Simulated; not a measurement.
# BiPO4: a trial structure relaxed, part 4 of 4

Aim: relax BiPO4 from this start, structure reported for this formula (P2_1/m, No. 11), and see where it ends.

DFT PBE, scalar-relativistic, plane waves, PAW.

## 5. A further run, with the input changed

File input.yaml:

```yaml
crystal:
  lattice:
    - [4.808213797, 0.0, -0.0022431899]
    - [0.0, 7.2325505473, 0.0]
    - [-0.6008695625, 0.0, 4.8769862699]
  atoms:
    - { symbol: Bi, position: [0.14876735, 0.75, 0.1458620113] }
    - { symbol: Bi, position: [0.85123265, 0.25, 0.8541379887] }
    - { symbol: P, position: [0.3143806438, 0.25, 0.3651074434] }
    - { symbol: P, position: [0.6856193562, 0.75, 0.6348925566] }
    - { symbol: O, position: [0.2506390775, 0.25, 0.669511558] }
    - { symbol: O, position: [0.7493609225, 0.75, 0.330488442] }
    - { symbol: O, position: [0.3628903084, 0.75, 0.6204520977] }
    - { symbol: O, position: [0.6371096916, 0.25, 0.3795479023] }
    - { symbol: O, position: [0.1774920229, 0.4183654939, 0.2009430866] }
    - { symbol: O, position: [0.8225079771, 0.9183654939, 0.7990569134] }
    - { symbol: O, position: [0.8225079771, 0.5816345061, 0.7990569134] }
    - { symbol: O, position: [0.1774920229, 0.0816345061, 0.2009430866] }
basis:
  ecutwfc: 420
kpoints:
  mp_grid: { grid: [6, 4, 6] }
hamiltonian:
  xc: pbe
  dispersion: d4
scf:
  occupations: { method: gaussian, width: 0.02 }
  initial_density: { chi_scale: 0.1 }
output:
  forces: true
  eigenvalues: true
  stress: true
total_charge: -1
```

Started as:

```
> dft run input.yaml --threads 1 --pin off --max-ram 2560MiB --backend cpu --events-out ev --progress --plain --runs-dir out
```

The program printed (excerpt; [...] marks lines left out):

```text
Warning: RAYON_NUM_THREADS=1 ignored (pool sized by the plan → 1); use --threads N
[...]
Pseudopotentials: kind: paw
Pseudopotential: Bi, paw, valence charge 15, recommended cutoff 420 eV (normal), Bi.paw
Pseudopotential: P, paw, valence charge 5, recommended cutoff 420 eV (normal), P.paw
Pseudopotential: O, paw, valence charge 6, recommended cutoff 420 eV (normal), O.paw
Functional definition: PBE
[...]
Crystal: 12 atoms, lattice volume = 169.591 Å³
[...]
  atom   5  O      0.63013464     0.00000000    -0.44659161
  atom   6  O     -0.63013464     0.00000000     0.44659161
  atom   7  O      0.10399452     0.00000000     0.40431092
  atom   8  O     -0.10399452     0.00000000    -0.40431092
[...]
--- Stress (GPa, compression-positive) ---
        3.394504       0.000000      -0.669382
        0.000000      -0.766227       0.000000
       -0.669381       0.000000       2.185001
  P = ⅓ Tr σ = 1.6044 GPa (16.044 kbar)
--- Band table (eV; the first three rows and the last of 60) ---
[...]
```

Run time: 41 s. Hardware: 1 thread of Arm Neoverse V2, shared host; peak memory 0.65 GiB.

## 6. A look at that input

The run converged and reported no error. That alone doesn't make the input a sound one.

The suspect setting: total_charge is -1. The net charge is not the one intended, so the run treats another number of electrons.

The way back: delete total_charge (the default then holds).

| run | ending | energy change | pressure (GPa) | gap (eV) | force (eV/Å) | cycles | time |
| --- | --- | --- | --- | --- | --- | --- | --- |
| step 4 | converged | - | 0.0 | 3.84 | 0.01 | - | 2.4 min |
| altered | converged | not comparable | 1.6 | 0.00 | 1.10 | 11 | 41 s |

After a change of charge the difference of the totals has no physical meaning; the pressure goes from 0.0 to 1.6 GPa, the Fermi level moves into a band, so no gap parts filled from empty levels (it was 3.84 eV) and the largest force goes from 0.01 to 1.10 eV/Å. The dispersion term changed too.

## 7. Results

What follows sums up all 4 parts. Changes of volume or cell count from the first structure of part 1.

Formation energies count from the elements, computed with the same settings in runs not shown here.

| quantity | value |
| --- | --- |
| cell | a = 4.808 Å, b = 7.233 Å, c = 4.914 Å, α = 90.00°, β = 97.05°, γ = 90.00° |
| space group | P2_1/m (No. 11) |
| volume | 14.13 Å³/atom |
| gap on the mesh | 3.84 eV |
| formation energy from the elements | -1.924 eV/atom |

In words: The space group stayed P2_1/m, and from the first guess the volume went from 13.44 to 14.13 Å³/atom. With -1.92 eV/atom it lies under the elements, which doesn't yet make it stable against other compounds of them. These runs have no spin-orbit coupling; with Bi it would split and shift bands.

The gaps are Kohn-Sham values of a semilocal functional, not quasiparticle or optical gaps. Such gaps usually fall short of the measured ones; spin-orbit coupling, left out here, narrows gaps with Bi, so the two errors partly cancel. In a charged cell the pressure and stress hold a term of the neutralising background, so they aren't those of the solid.
